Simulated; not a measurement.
# CH4FGeN: one molecule under many settings

How do the results and run time of CH4FGeN respond when the settings are drawn wide?

Computed with an electronic-structure code, Gaussian basis. Level: the settings change from run to run.

## (1) The relaxed structure

The structure was relaxed beforehand with PBE0-D4 in a triple-zeta def2 set.

SMILES `[F][GeH]1[CH2][NH]1`, 8 atoms, charge 0, spin multiplicity 1.

Atoms are counted from 1 here; the program's logs count them from 0.

Bond lengths: F1–Ge2 1.739 Å, Ge2–C3 1.899 Å, Ge2–N4 1.837 Å, Ge2–H5 1.517 Å, C3–N4 1.502 Å, C3–H6 1.086 Å, C3–H7 1.089 Å, N4–H8 1.013 Å. Angles: F1–Ge2–C3 114.7°, F1–Ge2–N4 116.0°, F1–Ge2–H5 107.9°, C3–Ge2–N4 47.4°, C3–Ge2–H5 135.7°, N4–Ge2–H5 120.8°, Ge2–C3–N4 64.1°, Ge2–C3–H6 123.3°, Ge2–C3–H7 115.3°, N4–C3–H6 114.5°, N4–C3–H7 117.8°, H6–C3–H7 113.3°, Ge2–N4–C3 68.5°, Ge2–N4–H8 119.6°, C3–N4–H8 113.4°.

## (2) SVWN5/6-31G

Options: atoms shaken by 0.03 Å, finite nuclei, the search for lower states set to full.

Input file in.yaml:

```yaml
crystal:
  periodic: [false, false, false]
  atoms:
    - {symbol: F, position_ang: [-1.998442, 1.122936, -0.247466]}
    - {symbol: Ge, position_ang: [-0.335471, 0.637102, -0.709772]}
    - {symbol: C, position_ang: [0.689684, -0.058725, 0.669422]}
    - {symbol: N, position_ang: [0.161657, -1.038922, -0.230929]}
    - {symbol: H, position_ang: [-0.063090, 1.197468, -2.142667]}
    - {symbol: H, position_ang: [1.875112, -0.008071, 0.715840]}
    - {symbol: H, position_ang: [0.274390, 0.024298, 1.720540]}
    - {symbol: H, position_ang: [-0.587634, -1.677270, 0.174859]}
basis:
  gaussian: {orbitals: 6-31G, nuclear_model: gaussian}
hamiltonian: {xc: {name: SVWN5}}
scf: {lower_state_search: full}
```

Started as:

```console
$ dft run in.yaml --threads 2 --pin off --events-out ev --progress --plain --max-ram 4352MiB
```

The program printed:

```text
Functional definition: SVWN5
  name "SVWN5"
  cite "Dirac, Proc. Camb. Phil. Soc. 26, 376 (1930) doi:10.1017/S0305004100016108"
  cite "Slater, Phys. Rev. 81, 385 (1951) doi:10.1103/PhysRev.81.385"
  cite "Vosko, Wilk & Nusair, Can. J. Phys. 58, 1200 (1980) doi:10.1139/p80-159"
  exchange = slater_x
  correlation = vwn5_c
718 factors; integrals over basis functions are off by at most 3.3e-4 eV
mean field evaluation 1: about -61677.8850 eV, gradient 7.5e1 eV
mean field evaluation 2: about -61677.8652 eV, gradient 7.5e1 eV
mean field evaluation 4: about -61684.3731 eV, gradient 5.1e1 eV
mean field evaluation 8: about -61689.7302 eV, gradient 6.5e-1 eV
mean field evaluation 16: about -61689.7277 eV, gradient 2.9e-4 eV
mean field -61689.72769105 eV, -2267.0556778468 hartree, gradient 6.1e-5 eV, S^2 0.000000; 0 other end points of the search recorded, 0 dependent functions left out
reference -61689.72772715 eV, -2267.0556791736 hartree; 29, 29 occupied and 35, 35 virtual orbitals, 718 factors
Total energy: -61689.72772715 eV, -2267.0556791736 hartree
```

Run time: 1 s. Hardware: 2 threads of Intel Xeon Platinum 8259CL at 2.50GHz, shared host.

## (3) r2SCAN0/cc-pVTZ-DK

Options: unrestricted orbitals, density fitting with cc-pVTZ-jkfit, a grid of angular degree 47, a point charge of -1.00 e beside it, high accuracy.

Input file in.yaml:

```yaml
crystal:
  periodic: [false, false, false]
  atoms:
    - {symbol: F, position_ang: [-1.934117, 1.105072, -0.278516]}
    - {symbol: Ge, position_ang: [-0.329440, 0.607479, -0.726095]}
    - {symbol: C, position_ang: [0.719718, -0.072554, 0.703163]}
    - {symbol: N, position_ang: [0.149687, -1.096754, -0.236419]}
    - {symbol: H, position_ang: [-0.055138, 1.119588, -2.127361]}
    - {symbol: H, position_ang: [1.805179, -0.030993, 0.719482]}
    - {symbol: H, position_ang: [0.271070, 0.014436, 1.691551]}
    - {symbol: H, position_ang: [-0.534759, -1.703273, 0.198294]}
basis:
  gaussian: {orbitals: cc-pVTZ-DK, fitting: {mean_field: cc-pVTZ-jkfit}, final_grid: {core_spheres: 20, valence_spheres: 16, degree: 47}, point_charges: [{charge: -1.00, position_ang: [5.809, 0.500, -0.023]}]}
magnetization: {spin_polarized: true, initial_magnetization: 0}
hamiltonian: {xc: {name: r2SCAN0}}
accuracy: high
```

Same command.

The program printed, cut to the lines that bear on the results:

```text
Functional definition: r2SCAN0
  name "r2SCAN0"
  cite "Bursch, Neugebauer, Ehlert & Grimme, J. Chem. Phys. 156, 134105 (2022) doi:10.1063/5.0086040"
  cite "Furness, Kaplan, Ning, Perdew & Sun, J. Phys. Chem. Lett. 11, 8208 (2020) doi:10.1021/acs.jpclett.0c02405"
  cite "Furness, Kaplan, Ning, Perdew & Sun, J. Phys. Chem. Lett. 11, 9248 (2020) doi:10.1021/acs.jpclett.0c03077"
  parent r2scan
[...]
564 factors; integrals over basis functions are off by at most 8.4e-1 eV
[...]
mean field -62421.12729976 eV, -2293.9341177066 hartree, gradient 5.7e-8 eV, S^2 0.000000; 0 other end points of the search recorded, 0 dependent functions left out
reference -62421.12730223 eV, -2293.9341177972 hartree; 29, 29 occupied and 160, 160 virtual orbitals, 564 factors
Total energy: -62421.12730223 eV, -2293.9341177972 hartree
Relativity: scalar
```

Wall time 11 s (2 threads of Intel Xeon Platinum 8259CL at 2.50GHz, shared host); peak memory 0.49 GiB.

⟨S²⟩ 0.000.

## (4) PBEsol/cc-pVTZ-DK

Options: a grid of angular degree 11, finite nuclei, D3(BJ) dispersion, high accuracy, the search for lower states set to full.

in.yaml: that of step 3 with these lines changed.

```diff
@@ -12,5 +12,6 @@
 basis:
-  gaussian: {orbitals: cc-pVTZ-DK, fitting: {mean_field: cc-pVTZ-jkfit}, final_grid: {core_spheres: 20, valence_spheres: 16, degree: 47}, point_charges: [{charge: -1.00, position_ang: [5.809, 0.500, -0.023]}]}
-magnetization: {spin_polarized: true, initial_magnetization: 0}
-hamiltonian: {xc: {name: r2SCAN0}}
+  gaussian: {orbitals: cc-pVTZ-DK, final_grid: {core_spheres: 5, valence_spheres: 4, degree: 11}, nuclear_model: gaussian}
+hamiltonian: {xc: {name: PBEsol}, dispersion: d3bj}
 accuracy: high
+scf: {lower_state_search: full}
+output: {forces: true}
```

Launched as before.

The program printed, cut to the lines that bear on the results:

```text
Functional definition: PBEsol
  name "PBEsol"
  cite "Perdew et al., Phys. Rev. Lett. 100, 136406 (2008) doi:10.1103/PhysRevLett.100.136406"
  cite "Perdew, Burke & Ernzerhof, Phys. Rev. Lett. 77, 3865 (1996) doi:10.1103/PhysRevLett.77.3865"
  parent pbesol
[...]
3242 factors; integrals over basis functions are off by at most 4.4e-9 eV
[...]
mean field -62350.97111790 eV, -2291.3559255766 hartree, gradient 8.5e-8 eV, S^2 0.000000; 0 other end points of the search recorded, 0 dependent functions left out
[...]
reference -62350.97112196 eV, -2291.3559257260 hartree; 29, 29 occupied and 160, 160 virtual orbitals, 3242 factors
Total energy: -62351.02176385 eV, -2291.3577867808 hartree
Relativity: scalar
Atom 0 at    -1.934117     1.105072    -0.278516 Å, force    -0.382302     0.092268     0.118340 eV/Å
Atom 1 at    -0.329440     0.607479    -0.726095 Å, force     0.317190     0.120860    -0.211849 eV/Å
Atom 2 at     0.719718    -0.072554     0.703163 Å, force    -0.116721    -0.074175    -0.278482 eV/Å
Atom 3 at     0.149687    -1.096754    -0.236419 Å, force     0.404529    -0.201457    -0.154992 eV/Å
Atom 4 at    -0.055138     1.119588    -2.127361 Å, force    -0.004216     0.007571     0.042889 eV/Å
Atom 5 at     1.805179    -0.030993     0.719482 Å, force     0.327631     0.099926    -0.041488 eV/Å
Atom 6 at     0.271070     0.014436     1.691551 Å, force    -0.168513     0.072781     0.402396 eV/Å
Atom 7 at    -0.534759    -1.703273     0.198294 Å, force    -0.377598    -0.117773     0.123187 eV/Å
Dipole moment:     0.193501     0.030974     0.042084 e Å
```

It took 16 s on 2 threads of Intel Xeon Platinum 8259CL at 2.50GHz, shared host; peak memory 0.85 GiB.

Largest force 0.478 eV/Å, dipole 0.96 D.

## (5) B97/STO-3G

Set apart from the defaults: charge -1, multiplicity 2, atoms shaken by 0.15 Å.

Input file in.yaml:

```yaml
crystal:
  periodic: [false, false, false]
  atoms:
    - {symbol: F, position_ang: [-2.117763, 0.924118, -0.207021]}
    - {symbol: Ge, position_ang: [-0.325219, 0.801393, -0.774821]}
    - {symbol: C, position_ang: [0.797953, -0.306457, 0.818575]}
    - {symbol: N, position_ang: [0.248990, -1.172228, -0.151601]}
    - {symbol: H, position_ang: [-0.093615, 1.055856, -2.120184]}
    - {symbol: H, position_ang: [1.984559, 0.000760, 0.670018]}
    - {symbol: H, position_ang: [0.195004, -0.253731, 1.612230]}
    - {symbol: H, position_ang: [-0.518478, -1.753885, 0.399397]}
basis:
  gaussian: {orbitals: STO-3G}
total_charge: -1
magnetization: {spin_polarized: true, initial_magnetization: 1}
hamiltonian: {xc: {name: B97}}
```

Same command.

The program printed, cut to the lines that bear on the results:

```text
Functional definition: B97
  name "B97"
  cite "Becke, J. Chem. Phys. 107, 8554 (1997) doi:10.1063/1.475007"
[...]
      + integral(e_c_pw_opposite_spin*poly(b97_u_opposite, cos0, cos1, cos2))
450 factors; integrals over basis functions are off by at most 3.3e-5 eV
[...]
mean field -61091.04588224 eV, -2245.0545271743 hartree, gradient 6.8e-5 eV, S^2 0.758340; 0 other end points of the search recorded, 0 dependent functions left out
reference -61091.04589512 eV, -2245.0545276474 hartree; 30, 29 occupied and 7, 8 virtual orbitals, 450 factors
Total energy: -61091.04589512 eV, -2245.0545276474 hartree
```

Run time: 3.2 s. Hardware: 2 threads of Intel Xeon Platinum 8259CL at 2.50GHz, shared host.

⟨S²⟩ 0.758.

## (6) CAM-B3LYP/6-31G

This run has unrestricted orbitals, high accuracy, the search for lower states set to off.

Input file in.yaml:

```yaml
crystal:
  periodic: [false, false, false]
  atoms:
    - {symbol: F, position_ang: [-1.934117, 1.105072, -0.278516]}
    - {symbol: Ge, position_ang: [-0.329440, 0.607479, -0.726095]}
    - {symbol: C, position_ang: [0.719718, -0.072554, 0.703163]}
    - {symbol: N, position_ang: [0.149687, -1.096754, -0.236419]}
    - {symbol: H, position_ang: [-0.055138, 1.119588, -2.127361]}
    - {symbol: H, position_ang: [1.805179, -0.030993, 0.719482]}
    - {symbol: H, position_ang: [0.271070, 0.014436, 1.691551]}
    - {symbol: H, position_ang: [-0.534759, -1.703273, 0.198294]}
basis:
  gaussian: {orbitals: 6-31G}
magnetization: {spin_polarized: true, initial_magnetization: 0}
hamiltonian: {xc: {name: CAM-B3LYP}}
accuracy: high
scf: {lower_state_search: off}
output: {forces: true}
```

Launched as before.

The program printed, cut to the lines that bear on the results:

```text
Functional definition: CAM-B3LYP
  name "CAM-B3LYP"
  cite "Yanai, Tew & Handy, Chem. Phys. Lett. 393, 51 (2004) doi:10.1016/j.cplett.2004.06.011"
  cite "Iikura, Tsuneda, Yanai & Hirao, J. Chem. Phys. 115, 3540 (2001) doi:10.1063/1.1383587"
  cite "Becke, Phys. Rev. A 38, 3098 (1988) doi:10.1103/PhysRevA.38.3098"
  cite "Lee, Yang & Parr, Phys. Rev. B 37, 785 (1988) doi:10.1103/PhysRevB.37.785"
  cite "Vosko, Wilk & Nusair, Can. J. Phys. 58, 1200 (1980) doi:10.1139/p80-159"
[...]
  # Exact exchange under (alpha + beta erf(omega r))/r, Becke's under what is left of 1/r.
[...]
1449 factors; integrals over basis functions are off by at most 4.4e-9 eV
330 factors; integrals over basis functions are off by at most 2.1e-9 eV
[...]
Total energy: -61816.64258572 eV, -2271.7197141999 hartree
Atom 0 at    -1.934117     1.105072    -0.278516 Å, force    -0.711133     0.235756     0.243373 eV/Å
Atom 1 at    -0.329440     0.607479    -0.726095 Å, force     0.550620     0.300164    -0.911557 eV/Å
Atom 2 at     0.719718    -0.072554     0.703163 Å, force     0.648607     0.360433     0.585048 eV/Å
Atom 3 at     0.149687    -1.096754    -0.236419 Å, force    -0.512395    -0.341289     0.014111 eV/Å
Atom 4 at    -0.055138     1.119588    -2.127361 Å, force     0.029943     0.025956     0.060509 eV/Å
Atom 5 at     1.805179    -0.030993     0.719482 Å, force    -0.094059     0.046351     0.020412 eV/Å
Atom 6 at     0.271070     0.014436     1.691551 Å, force     0.048008    -0.048817     0.050480 eV/Å
Atom 7 at    -0.534759    -1.703273     0.198294 Å, force     0.040409    -0.578554    -0.062375 eV/Å
Dipole moment:     0.213408     0.107023     0.076447 e Å
Checks for a lower state left out: stability, starts, cluster_reference, orbital_swaps, neighbouring_geometries, increment
```

It took 7.5 s on 2 threads of Intel Xeon Platinum 8259CL at 2.50GHz, shared host.

Largest force 1.106 eV/Å, dipole 1.20 D, ⟨S²⟩ 0.000.

## (7) B3LYP/pcseg-2

Options: D3(BJ) dispersion, high accuracy.

in.yaml: that of step 6 with these lines changed.

```diff
@@ -12,7 +12,5 @@
 basis:
-  gaussian: {orbitals: 6-31G}
-magnetization: {spin_polarized: true, initial_magnetization: 0}
-hamiltonian: {xc: {name: CAM-B3LYP}}
+  gaussian: {orbitals: pcseg-2}
+hamiltonian: {xc: {name: B3LYP}, dispersion: d3bj}
 accuracy: high
-scf: {lower_state_search: off}
 output: {forces: true}
```

Launched as before.

The program printed, cut to the lines that bear on the results:

```text
Functional definition: B3LYP
  name "B3LYP"
  cite "Stephens, Devlin, Chabalowski & Frisch, J. Phys. Chem. 98, 11623 (1994) doi:10.1021/j100096a001"
  cite "Becke, Phys. Rev. A 38, 3098 (1988) doi:10.1103/PhysRevA.38.3098"
  cite "Lee, Yang & Parr, Phys. Rev. B 37, 785 (1988) doi:10.1103/PhysRevB.37.785"
  cite "Vosko, Wilk & Nusair, Can. J. Phys. 58, 1200 (1980) doi:10.1139/p80-159"
[...]
3301 factors; integrals over basis functions are off by at most 6.5e-9 eV
[...]
mean field -61831.44928489 eV, -2272.2638503579 hartree, gradient 2.2e-8 eV, S^2 0.000000; 0 other end points of the search recorded, 0 dependent functions left out
[...]
reference -61831.44932765 eV, -2272.2638519297 hartree; 29, 29 occupied and 160, 160 virtual orbitals, 3301 factors
Total energy: -61831.69341013 eV, -2272.2728217953 hartree
Atom 0 at    -1.934117     1.105072    -0.278516 Å, force    -0.302081     0.084900     0.088050 eV/Å
Atom 1 at    -0.329440     0.607479    -0.726095 Å, force     0.136673     0.273203    -0.366067 eV/Å
Atom 2 at     0.719718    -0.072554     0.703163 Å, force     0.266805     0.073539     0.383114 eV/Å
Atom 3 at     0.149687    -1.096754    -0.236419 Å, force    -0.072968    -0.381316    -0.019140 eV/Å
Atom 4 at    -0.055138     1.119588    -2.127361 Å, force    -0.010919    -0.013355     0.003464 eV/Å
Atom 5 at     1.805179    -0.030993     0.719482 Å, force    -0.094027     0.003373     0.009493 eV/Å
Atom 6 at     0.271070     0.014436     1.691551 Å, force     0.051018    -0.015102    -0.069889 eV/Å
Atom 7 at    -0.534759    -1.703273     0.198294 Å, force     0.025499    -0.025241    -0.029025 eV/Å
Dipole moment:     0.215631     0.068747     0.033182 e Å
```

Wall time 27 s (2 threads of Intel Xeon Platinum 8259CL at 2.50GHz, shared host); peak memory 1 GiB.

Largest force 0.477 eV/Å, dipole 1.10 D.

## (8) r2SCAN/def2-SVP

This run has atoms shaken by 0.08 Å, D3(BJ) with three-body dispersion, high accuracy.

Input file in.yaml:

```yaml
crystal:
  periodic: [false, false, false]
  atoms:
    - {symbol: F, position_ang: [-1.968634, 1.050404, -0.277577]}
    - {symbol: Ge, position_ang: [-0.330021, 0.579976, -0.714637]}
    - {symbol: C, position_ang: [0.818369, -0.041035, 0.753165]}
    - {symbol: N, position_ang: [0.125847, -1.088509, -0.287724]}
    - {symbol: H, position_ang: [-0.104245, 1.053766, -2.209533]}
    - {symbol: H, position_ang: [1.835596, -0.102620, 0.675375]}
    - {symbol: H, position_ang: [0.356175, 0.095941, 1.647495]}
    - {symbol: H, position_ang: [-0.437155, -1.728667, 0.190587]}
basis:
  gaussian: {orbitals: def2-SVP}
hamiltonian: {xc: {name: r2SCAN}, dispersion: d3bjatm}
accuracy: high
```

Same command.

The program printed:

```text
Functional definition: r2SCAN
  name "r2SCAN"
  cite "Furness, Kaplan, Ning, Perdew & Sun, J. Phys. Chem. Lett. 11, 8208 (2020) doi:10.1021/acs.jpclett.0c02405"
  cite "Furness, Kaplan, Ning, Perdew & Sun, J. Phys. Chem. Lett. 11, 9248 (2020) doi:10.1021/acs.jpclett.0c03077"
  parent r2scan
  parameter k0 = 0.174
  parameter k1 = 0.065
  parameter a1 = 4.9479
  exchange = r2scan_x(k0 = k0, k1 = k1, a1 = a1)
  correlation = r2scan_c
2077 factors; integrals over basis functions are off by at most 4.7e-9 eV
mean field evaluation 1: about -61802.6000 eV, gradient 6.6e1 eV
mean field evaluation 2: about -61763.3397 eV, gradient 1.4e2 eV
mean field evaluation 4: about -61811.4602 eV, gradient 1.6e1 eV
mean field evaluation 8: about -61811.9638 eV, gradient 9.7e-1 eV
mean field evaluation 16: about -61811.9658 eV, gradient 2.0e-5 eV
mean field -61811.96583232 eV, -2271.5478466825 hartree, gradient 5.9e-8 eV, S^2 0.000000; 0 other end points of the search recorded, 0 dependent functions left out
reference -61811.96583303 eV, -2271.5478467085 hartree; 29, 29 occupied and 65, 65 virtual orbitals, 2077 factors
Total energy: -61812.00113254 eV, -2271.5491439416 hartree
```

Wall time 7.5 s (2 threads of Intel Xeon Platinum 8259CL at 2.50GHz, shared host).

## (9) LC-wPBE/aug-pcseg-2

Options: atoms shaken by 0.03 Å.

Input file in.yaml:

```yaml
crystal:
  periodic: [false, false, false]
  atoms:
    - {symbol: F, position_ang: [-1.993519, 1.110358, -0.223987]}
    - {symbol: Ge, position_ang: [-0.328071, 0.573909, -0.732745]}
    - {symbol: C, position_ang: [0.736912, -0.114369, 0.651477]}
    - {symbol: N, position_ang: [0.197515, -1.085419, -0.245806]}
    - {symbol: H, position_ang: [-0.042188, 1.148575, -2.172342]}
    - {symbol: H, position_ang: [1.751476, -0.039915, 0.766403]}
    - {symbol: H, position_ang: [0.231028, 0.070653, 1.684910]}
    - {symbol: H, position_ang: [-0.542379, -1.695367, 0.156458]}
basis:
  gaussian: {orbitals: aug-pcseg-2}
hamiltonian: {xc: {name: LC-wPBE}}
output: {forces: true}
```

The command is unchanged.

The program printed, cut to the lines that bear on the results:

```text
Functional definition: LC-wPBE
  name "LC-wPBE"
  cite "Vydrov & Scuseria, J. Chem. Phys. 125, 234109 (2006) doi:10.1063/1.2409292"
  cite "Heyd & Scuseria, J. Chem. Phys. 120, 7274 (2004) doi:10.1063/1.1668634"
  cite "Ernzerhof & Perdew, J. Chem. Phys. 109, 3313 (1998) doi:10.1063/1.476928"
  cite "Perdew, Burke & Ernzerhof, Phys. Rev. Lett. 77, 3865 (1996) doi:10.1103/PhysRevLett.77.3865"
  parent pbe
[...]
1260 factors; their error is unknown
662 factors; integrals over basis functions are off by at most 3.9e-5 eV
[...]
mean field -61819.31384289 eV, -2271.8178810902 hartree, gradient 8.7e-5 eV, S^2 0.000000; 0 other end points of the search recorded, 0 dependent functions left out
[...]
reference -61819.31384290 eV, -2271.8178810905 hartree; 29, 29 occupied and 260, 260 virtual orbitals, 1260 factors
Total energy: -61819.31384290 eV, -2271.8178810905 hartree
Atom 0 at    -1.993519     1.110358    -0.223987 Å, force     1.801103    -0.687839    -0.553632 eV/Å
Atom 1 at    -0.328071     0.573909    -0.732745 Å, force    -1.119504     1.554814    -0.874719 eV/Å
Atom 2 at     0.736912    -0.114369     0.651477 Å, force    -2.780856     1.945535     3.022870 eV/Å
Atom 3 at     0.197515    -1.085419    -0.245806 Å, force    -1.939933    -2.267720    -0.469343 eV/Å
Atom 4 at    -0.042188     1.148575    -2.172342 Å, force    -0.337883    -0.452233     1.117076 eV/Å
Atom 5 at     1.751476    -0.039915     0.766403 Å, force     2.573256     0.035769    -0.055730 eV/Å
Atom 6 at     0.231028     0.070653     1.684910 Å, force     0.732673    -0.610533    -1.779683 eV/Å
Atom 7 at    -0.542379    -1.695367     0.156458 Å, force     1.071143     0.482206    -0.406839 eV/Å
Dipole moment:     0.252908     0.007047    -0.010429 e Å
```

Wall time 13 s (2 threads of Intel Xeon Platinum 8259CL at 2.50GHz, shared host); peak memory 0.79 GiB.

Largest force 4.545 eV/Å, dipole 1.22 D.

## (10) All runs side by side

```
              level  charge  multiplicity               geometry  functions  energy (eV)   time
        SVWN5/6-31G       0             1                 shaken         64   -61689.728    1 s
 r2SCAN0/cc-pVTZ-DK       0             1  relaxed, point charge        189   -62421.127   11 s
  PBEsol/cc-pVTZ-DK       0             1                relaxed        189   -62351.022   16 s
         B97/STO-3G      -1             2                 shaken         37   -61091.046  3.2 s
    CAM-B3LYP/6-31G       0             1                relaxed         64   -61816.643  7.5 s
      B3LYP/pcseg-2       0             1                relaxed        189   -61831.693   27 s
    r2SCAN/def2-SVP       0             1                 shaken         94   -61812.001  7.5 s
LC-wPBE/aug-pcseg-2       0             1                 shaken        289   -61819.314   13 s
```

## (11) What came out

| quantity | value |
| --- | --- |
| runs | 8 |
| quickest | SVWN5/6-31G, 1 s |
| slowest | B3LYP/pcseg-2, 27 s |
| spread of total energies, same state and geometry | 534.4 eV |
| dipole, same state and geometry | 0.96 to 1.20 D |

B3LYP/pcseg-2 took 27 times as long as SVWN5/6-31G. The jobs differ in tasks and options as well as level. The totals spread over 534 eV; they can't be compared across methods or bases. Some of these runs are scalar-relativistic and others not, which shifts the totals of all-electron atoms past neon by eV; core potentials, where a basis has them, take the core out of the total altogether. At the PBE0-D4/def2-TZVP geometry and in the same state, runs without warnings or point charges leave forces up to 1.11 eV/Å (CAM-B3LYP/6-31G), against 4.5 eV/Å where the atoms were moved. At that geometry and state the dipole changes by 25 % between the lowest and highest value.
